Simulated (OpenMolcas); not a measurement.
# Rh⁴⁺ among point charges: CASSCF and CASPT2 levels and susceptibility

How does a field of 4 point charges split the states of Rh⁴⁺, and what χT follows?

Method: state-averaged CASSCF and CASPT2, spin-orbit coupling by RASSI with atomic mean-field integrals. Code: OpenMolcas 26.06.

## 1. The system

| Item | Value |
| --- | --- |
| Species | Rh⁴⁺ (rhodium, Z = 45, 41 electrons) |
| Basis | ANO-RCC-VDZP [6s5p3d1f], 43 functions |
| Scalar Hamiltonian | DKH2, point nucleus |
| Inactive shells | 1s 2s 2p 3s 3p 3d 4s 4p |
| Active space | 5 electrons in 5 orbitals (4d) |
| Some configurations of this space | 4d5 |
| Orbitals | optimised for each spin and parity, averaged over all roots |

The outer shells:

4d5
```
4d [↑ ][↑ ][↑ ][↑ ][↑ ]
```

The ion sits among 4 point charges of -2.5 e arranged as a tetrahedron (Td), 2.51 Å from the ion.

Each step is its own input file, run in one work folder so that later steps find the files of earlier ones. Labels, J, g values, rates, χT and fits are worked out afterwards by a script from the matrices that RASSI stores.

## 2. One- and two-electron integrals

a.inp reads:

```
&GATEWAY
Coord
1

Rh 0.0 0.0 0.0
Basis=ANO-RCC-VDZP
Group=NoSym
NoMove
AngMom=0.0 0.0 0.0
AMFI
XField
4 Angstrom 0
1.449149 1.449149 1.449149 -2.500000
1.449149 -1.449149 -1.449149 -2.500000
-1.449149 1.449149 -1.449149 -2.500000
-1.449149 -1.449149 1.449149 -2.500000
&SEWARD
```

On the command line:

```
$ OMP_NUM_THREADS=1 MOLCAS_MEM=1689 MOLCAS_PROJECT=a pymolcas a.inp > a.log
```

The log of the run:

```text
Basis set label: RH.ANO-RCC...6S5P3D1F.

      Electronic valence basis set:
      ------------------
      Associated Effective Charge  45.000000 au
      Associated Actual Charge     45.000000 au
      Nuclear Model: Point charge

      Shell  nPrim  nBasis  Cartesian Spherical Contaminant
         s      21       6        X
         p      18       5        X
         d      13       3                 X
         f       6       1                 X
                  Relativistic Douglas-Kroll-Hess integrals:
                    - DKH order of Hamiltonian: 2
                    - DKH order of Properties : 0
                  Atomic mean-field integrals
```

## 3. CASSCF: sextets, 1 root

a.inp reads:

```
&RASSCF
FileOrb=start.orb
Symmetry=1
Spin=6
nActEl=5 0 0
Inactive=18
Ras2=5
CIRoot=1 1 1
SDav=1
CIMx=300
Iter=120 100
PrWF=0.3
OrbListing=Nothing
MaxOrb=0
>>> COPY $Project.JobIph JOB001
```

start.orb holds the contracted functions of the basis, ordered by shell, or the orbitals of the step before.

The log of the run:

```text
Wave function specifications:
      -----------------------------

      Number of closed shell electrons          36
      Number of electrons in active shells       5
      Max number of holes in RAS1 space          0
      Max nr of electrons in RAS3 space          0
      Number of inactive orbitals               18
      Number of active orbitals                  5
      Number of secondary orbitals              20
      Spin quantum number                      2.5
      State symmetry                             1
Orbital specifications:
      -----------------------

      Symmetry species                           1
                                                 a
      Frozen orbitals                            0
      Inactive orbitals                         18
      Active orbitals                            5
      RAS1 orbitals                              0
      RAS2 orbitals                              5
      RAS3 orbitals                              0
      Secondary orbitals                        20
      Deleted orbitals                           0
      Number of basis functions                 43
      Number of CSFs                             1
      Number of root(s) required                 1
      Iter CI   SX   CI       RASSCF       Energy    max ROT     max BLB   max BLB  Level Ln srch  Step   QN
          iter iter root      energy       change     param      element    value   shift minimum  type update
 Nr of preliminary CI iterations:   1
      Total energies have been shifted. Add                -4000.00 au
        1   1    7    1  -784.86000506    0.00E+00   2.11E-01*  20  33 1  4.51E-01*  0.00   0.00    SX    NO
        2   1    6    1  -785.38365539   -5.24E-01*  1.85E-02   17  30 1  1.66E-01*  0.00   0.00    SX    NO
        3   1    6    1  -785.39632492   -1.27E-02*  1.05E-02    9  31 1  1.54E-02*  0.00   0.00    SX    NO
        4   1    6    1  -785.39696241   -6.37E-04*  3.28E-03   17  30 1  9.83E-03*  0.00   0.00    SX    NO
        5   1    5    1  -785.39704376   -8.13E-05*  9.86E-04   16  29 1 -3.19E-03*  0.00   0.72    QN   YES
        6   1    4    1  -785.39705784   -1.41E-05*  1.63E-05   18  31 1  2.74E-05   0.00   1.01    QN   YES
        7   1    3    1  -785.39705785   -4.07E-09   2.83E-06   18  19 1  5.54E-06   0.00   1.13    QN   YES
      Convergence after  7 iterations
        8   1    3    1  -785.39705785   -9.46E-11   2.83E-06   17  22 1  1.01E-06   0.00   1.13    QN   YES
      Natural orbitals and occupation numbers for root  1
      sym 1:   1.000000   1.000000   1.000000   1.000000   1.000000
::    RASSCF root number  1 Total energy:  -4785.39705785
```

## 4. CASSCF: quartets, 24 roots

a.inp reads:

```
&RASSCF
FileOrb=start.orb
Symmetry=1
Spin=4
nActEl=5 0 0
Inactive=18
Ras2=5
CIRoot=24 24 1
SDav=24
CIMx=300
Iter=120 100
PrWF=0.3
OrbListing=Nothing
MaxOrb=0
>>> COPY $Project.JobIph JOB002
```

The log of the run, shortened:

```text
[...]
      Number of active orbitals                  5
[...]
      Spin quantum number                      1.5
[...]
      Active orbitals                            5
[...]
      Number of CSFs                            24
      Number of root(s) required                24
[...]
      Convergence after  7 iterations
[...]
      Natural orbitals and occupation numbers for root  1
      sym 1:   0.906188   0.730855   1.093324   0.990679   1.278954
      Natural orbitals and occupation numbers for root  2
      sym 1:   0.746965   0.885645   1.112153   0.995013   1.260225
      Natural orbitals and occupation numbers for root  3
      sym 1:   0.976238   0.992554   1.341148   0.660756   1.029304
::    RASSCF root number  1 Total energy:  -4785.25976063
::    RASSCF root number  2 Total energy:  -4785.25976063
::    RASSCF root number  3 Total energy:  -4785.25976063
[...]
::    RASSCF root number 21 Total energy:  -4785.16703578
::    RASSCF root number 22 Total energy:  -4785.16697882
::    RASSCF root number 23 Total energy:  -4785.16697882
::    RASSCF root number 24 Total energy:  -4785.16697882
```

## 5. CASSCF: doublets, 75 roots

a.inp reads:

```
&RASSCF
FileOrb=start.orb
Symmetry=1
Spin=2
nActEl=5 0 0
Inactive=18
Ras2=5
CIRoot=75 75 1
SDav=75
CIMx=300
Iter=120 100
PrWF=0.3
OrbListing=Nothing
MaxOrb=0
>>> COPY $Project.JobIph JOB003
```

The log of the run, shortened:

```text
[...]
      Number of active orbitals                  5
[...]
      Spin quantum number                      0.5
[...]
      Active orbitals                            5
[...]
      Number of CSFs                            75
      Number of root(s) required                75
[...]
      Convergence after  7 iterations
[...]
      Natural orbitals and occupation numbers for root  1
      sym 1:   0.793940   1.239597   0.972613   0.786958   1.206893
      Natural orbitals and occupation numbers for root  2
      sym 1:   0.788670   0.783867   1.210555   0.978109   1.238799
      Natural orbitals and occupation numbers for root  3
      sym 1:   0.795867   0.967913   1.240841   0.792522   1.202857
::    RASSCF root number  1 Total energy:  -4785.19999314
::    RASSCF root number  2 Total energy:  -4785.19999314
::    RASSCF root number  3 Total energy:  -4785.19999314
[...]
::    RASSCF root number 27 Total energy:  -4785.15365073
::    RASSCF root number 28 Total energy:  -4785.15365073
::    RASSCF root number 29 Total energy:  -4785.15333905
::    RASSCF root number 30 Total energy:  -4785.15333905
```

## 6. RASSI: spin-orbit coupling between the states

a.inp reads:

```
&RASSI
NrOfJobIphs=3 1 24 75
1
1 2 3 4 5 6 7 8 9 10 11 12 13 14 15 16 17 18 19 20 21 22 23 24
1 2 3 4 5 6 7 8 9 10 11 12 13 14 15 16 17 18 19 20 21 22 23 24 25 26 27
28 29 30 31 32 33 34 35 36 37 38 39 40 41 42 43 44 45 46 47 48 49 50 51
52 53 54 55 56 57 58 59 60 61 62 63 64 65 66 67 68 69 70 71 72 73 74 75
IphNames
JOB001
JOB002
JOB003
EJob
SpinOrbit
DIPRint=1.0
SOCoupling=1000.0
Subsets=2
Property=9
'ANGMOM' 1 'ANGMOM' 2 'ANGMOM' 3 'MLTPL  1' 1 'MLTPL  1' 2 'MLTPL  1' 3
'AMFI' 1 'AMFI' 2 'AMFI' 3
SOProperty=3
'ANGMOM' 1 'ANGMOM' 2 'ANGMOM' 3
```

On the command line:

```
$ OMP_NUM_THREADS=1 MOLCAS_MEM=1689 MOLCAS_PROJECT=a pymolcas a.inp > a.log
```

The log of the run, shortened:

```text
SPIN-FREE ENERGIES:
  (Shifted by EMIN (a.u.) =      -4785.3970578470)
 SF State       Relative EMIN(au)   Rel lowest level(eV)    D:o, cm**(-1)      L_eff
     1             0.0000000000        0.0000000000              0.0000         0.0
     2             0.1372972206        3.7360476993          30133.2569         3.9
     3             0.1372972206        3.7360476993          30133.2569         3.9
     4             0.1372972206        3.7360476993          30133.2569         3.9
     5             0.1382239892        3.7612663583          30336.6591         4.0
     6             0.1382239892        3.7612663583          30336.6591         4.0
     7             0.1382239892        3.7612663583          30336.6591         4.0
     8             0.1382395750        3.7616904690          30340.0798         4.0
     9             0.1383313273        3.7641871759          30360.2171         4.0
    10             0.1383313273        3.7641871759          30360.2171         4.0
[...]
Eigenvalues of complex Hamiltonian:
   -----------------------------------
  (Shifted by EMIN (a.u.) =      -4785.3970578470)
 SO State       Relative EMIN(au)   Rel lowest level(eV)    D:o, cm**(-1)     J-value
     1            -0.0017106019        0.0000000000              0.0000         1.6
     2            -0.0017106019        0.0000000000              0.0000         2.1
     3            -0.0017106019        0.0000000000              0.0000         2.1
     4            -0.0017106019        0.0000000000              0.0000         2.1
     5            -0.0017104792        0.0000033387              0.0269         2.0
     6            -0.0017104792        0.0000033387              0.0269         2.0
     7             0.1337260323        3.6854185633          29724.9053         2.6
     8             0.1337260323        3.6854185633          29724.9053         2.6
     9             0.1337260323        3.6854185633          29724.9053         1.6
    10             0.1337260323        3.6854185633          29724.9053         1.5
    11             0.1349224369        3.7179743917          29987.4858         2.1
[...]
```

Time for these steps: 24 s (1 thread of Arm Neoverse V2, shared host).

Spin-free states, with their symmetry labels:

| state | degeneracy | E (cm-1) | free-ion L (%) |
| --- | --- | --- | --- |
| 6A1 | 1 | 0 | S (100) |
| 4T1 | 3 | 30133 | G (96) |
| 4T2 | 3 | 30337 | G (100) |
| 4A1 | 1 | 30340 | G (100) |
| 4E | 2 | 30360 | G (100) |
| 4T1 | 3 | 35657 | P (96) |
| 4T2 | 3 | 37291 | D (100) |
| 4E | 2 | 37333 | D (100) |
| 2T2 | 3 | 43251 | I (97) |
| 2T1 | 3 | 43362 | I (99) |
| 2A2 | 1 | 43368 | I (98) |
| 2T2 | 3 | 43461 | I (99) |
| 2A1 | 1 | 43484 | I (100) |
| 2E | 2 | 43504 | I (100) |
| 2T2 | 3 | 48797 | D (74) |
| 2E | 2 | 49443 | D (97) |
| 4A2 | 1 | 50286 | F (100) |
| 4T2 | 3 | 50484 | F (99) |
| 4T1 | 3 | 50497 | F (100) |
| 2T1 | 3 | 50508 | F (97) |
| 2A2 | 1 | 50676 | F (98) |
| 2T2 | 3 | 51008 | F (71) |
| 2T1 | 3 | 53422 | H (91) |
| 2E | 2 | 53490 | H (80) |

With spin-orbit coupling:

```csv
E (cm-1),Degeneracy,Label,2S+1,g
0.0,6,,6,
29725,4,Γ8,4,
29987,2,Γ7,4,1.40 1.40 1.40
30072,2,Γ6,4,0.05 0.05 0.05
30124,4,Γ8,4,
30174,2,Γ7,4,1.57 1.57 1.57
30292,4,Γ8,4,
30318,2,Γ6,4,0.13 0.13 0.13
30327,4,Γ8,4,
30367,2,Γ7,4,0.27 0.27 0.27
30407,4,Γ8,4,
30413,2,Γ6,4,2.59 2.59 2.59
30532,4,Γ8,4,
33639,2,Γ7,4,2.46 2.46 2.46
33735,4,Γ8,4,
34324,4,Γ8,4,
35213,2,Γ6,4,2.15 2.15 2.15
36955,2,Γ7,4,4.30 4.30 4.30
37196,4,Γ8,4,
37333,2,Γ6,4,3.28 3.28 3.28
38269,2,Γ6,4,0.49 0.49 0.49
38798,4,Γ8,4,
38820,2,Γ7,4,2.44 2.44 2.44
38963,4,Γ8,4,
```

The table of states holds 24 of 43 computed; the rest, higher up, is left out. Principal g values are given for doublets only; a zero marks a field direction without first-order Zeeman splitting.

Powder χT (cm³ K/mol): 4.37 at 2 K, 4.37 at 5 K, 4.37 at 10 K, 4.37 at 20 K, 4.37 at 50 K, 4.37 at 100 K, 4.37 at 150 K, 4.37 at 200 K, 4.37 at 250 K, 4.37 at 300 K.

A ligand-field fit to the states below 45000 cm-1 gives 10Dq = -1178 cm-1, B = 1002 cm-1 and C = 4058 cm-1 (C/B = 4.05), with a deviation of 16 cm-1.

(Continued in part 2 of 2.)
